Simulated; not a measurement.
# Molecular dynamics of TiV$_{4}$Si$_{4}$Ru$_{8}$

The input (input.yaml):

```yaml
accuracy: low
crystal:
  lattice:
    - [5.906909, 0.0, 0.0]
    - [0.0, 5.906909, 0.0]
    - [0.0, 0.0, 16.430181]
  atoms:
    - { symbol: V, position: [0.0, 0.0, 0.0608636] }
    - { symbol: Si, position: [0.5, 0.0, 0.0608636] }
    - { symbol: Ru, position: [0.24948468, 0.7505972, 0.32659958] }
    - { symbol: Ru, position: [0.2494072, 0.24938631, 0.32654253] }
    - { symbol: V, position: [-1.723e-05, 0.49972402, 0.24759183] }
    - { symbol: Si, position: [0.4998766, 0.49991212, 0.24428907] }
    - { symbol: Ru, position: [0.2506663, 0.2506586, 0.14450955] }
    - { symbol: Ru, position: [0.25063368, 0.74930849, 0.14452296] }
    - { symbol: V, position: [0.49969939, -8.7e-06, 0.24758457] }
    - { symbol: Si, position: [-9.95e-05, -6.788e-05, 0.2391503] }
    - { symbol: Ru, position: [0.74932096, 0.74932935, 0.14446324] }
    - { symbol: Ru, position: [0.74929812, 0.25063045, 0.14452304] }
    - { symbol: V, position: [0.5, 0.5, 0.0608636] }
    - { symbol: Si, position: [0.0, 0.5, 0.0608636] }
    - { symbol: Ru, position: [0.75055704, 0.24947794, 0.32660176] }
    - { symbol: Ru, position: [0.75063581, 0.75066347, 0.32657175] }
    - { symbol: Ti, position: [0.5000773, 0.50008882, 0.41251709] }
basis:
  ecutwfc: 420.0
kpoints:
  mp_grid: { grid: [2, 2, 1] }
hamiltonian:
  xc: pbe
  dispersion: d3bj
scf:
  occupations: { method: fermi_dirac, width: 0.1 }
  lower_state_search: "off"
md:
  timestep: 3.0
  n_steps: 140
  ensemble: nve
  temperature: 1800.0
  initial_velocities: maxwell_boltzmann
  seed: 453088
  constraints: [{ sites: [0, 1, 12, 13] }]
```

Launched with:

```bash
$ dft run input.yaml --threads 2 --pin off --max-ram 5120MiB --backend cpu --events-out ev --progress --plain --runs-dir out
```

It starts from a partly relaxed structure (largest force component 0.07 eV/Å).

Output, in part (step lines):

```
md step     0: t =     0.00 fs  T =  1800.0 K  F+E_penalty+E_count = -63726.87907713 eV  E_kin = 3.024684 eV  conserved = -63723.85439316 eV  (11 SCF iters)
[... lines left out ...]
```

The steps, from the saved trajectory:

| time (fs) | T (K) | potential energy less start (eV) | conserved less start (meV/atom) |
| --- | --- | --- | --- |
| 0.0 | 1800 | 0.000 | 0.00 |
| 12.0 | 1523 | 0.469 | 0.20 |
| 24.0 | 1002 | 1.347 | 0.35 |
| 36.0 | 622 | 1.986 | 0.39 |
| 48.0 | 483 | 2.218 | 0.34 |
| 60.0 | 496 | 2.196 | 0.31 |
| 72.0 | 586 | 2.045 | 0.33 |
| 84.0 | 777 | 1.724 | 0.29 |
| 96.0 | 970 | 1.397 | 0.19 |
| 108.0 | 965 | 1.407 | 0.22 |
| 120.0 | 837 | 1.623 | 0.34 |
| 132.0 | 830 | 1.635 | 0.32 |
| 144.0 | 923 | 1.479 | 0.27 |
| 156.0 | 980 | 1.382 | 0.27 |
| 168.0 | 978 | 1.386 | 0.26 |
| 180.0 | 898 | 1.521 | 0.29 |
| 192.0 | 810 | 1.670 | 0.33 |
| 204.0 | 781 | 1.717 | 0.32 |
| 216.0 | 808 | 1.672 | 0.32 |
| 228.0 | 872 | 1.564 | 0.30 |
| 240.0 | 930 | 1.467 | 0.28 |
| 252.0 | 956 | 1.423 | 0.29 |
| 264.0 | 943 | 1.445 | 0.25 |
| 276.0 | 834 | 1.629 | 0.28 |
| 288.0 | 708 | 1.841 | 0.35 |
| 300.0 | 704 | 1.847 | 0.31 |
| 312.0 | 772 | 1.733 | 0.30 |
| 324.0 | 860 | 1.585 | 0.27 |
| 336.0 | 902 | 1.514 | 0.24 |
| 348.0 | 848 | 1.604 | 0.29 |
| 360.0 | 809 | 1.672 | 0.34 |
| 372.0 | 895 | 1.526 | 0.29 |
| 384.0 | 993 | 1.360 | 0.23 |
| 396.0 | 969 | 1.401 | 0.28 |
| 408.0 | 939 | 1.452 | 0.32 |
| 420.0 | 992 | 1.362 | 0.26 |

All steps were run. The conserved energy stayed within 0.39 meV per atom of its start (net change 0.26 meV per atom), so the integration is sound. The temperature averaged 0.48 of the 1800 K drawn at the start: a run that starts near a minimum puts about half its kinetic energy into the potential. A run of 0.42 ps of so small a system gives no equilibrium averages. Limits of this set-up: coarse k mesh, thin slab, slab without dipole correction, magnetic elements without spin, low accuracy level.

Mean squared displacements from the first frame to the last: V 0.02 Å², Si 0.01 Å², Ru 0.04 Å², Ti 0.01 Å².

Last frame:

```xyz
17
Lattice="5.9069 0.0000 0.0000 0.0000 5.9069 0.0000 0.0000 0.0000 16.4302" Properties=species:S:1:pos:R:3
V 0.000 0.000 1.000
Si 2.954 0.000 1.000
Ru 1.519 4.407 5.298
Ru 1.448 1.321 5.444
V 0.076 3.010 4.085
Si 2.938 2.879 3.966
Ru 1.424 1.575 2.181
Ru 1.692 4.332 2.349
V 2.801 0.089 3.904
Si -0.054 0.098 3.878
Ru 4.463 4.636 2.375
Ru 4.410 1.641 2.271
V 2.954 2.954 1.000
Si 0.000 2.954 1.000
Ru 4.579 1.251 5.460
Ru 4.406 4.442 5.292
Ti 3.036 2.898 6.849
```

Run time: 7.9 min on 2 threads of Intel(R) Xeon(R) 6975P-C (Granite Rapids) (shared host), peak memory 1.4 GiB.
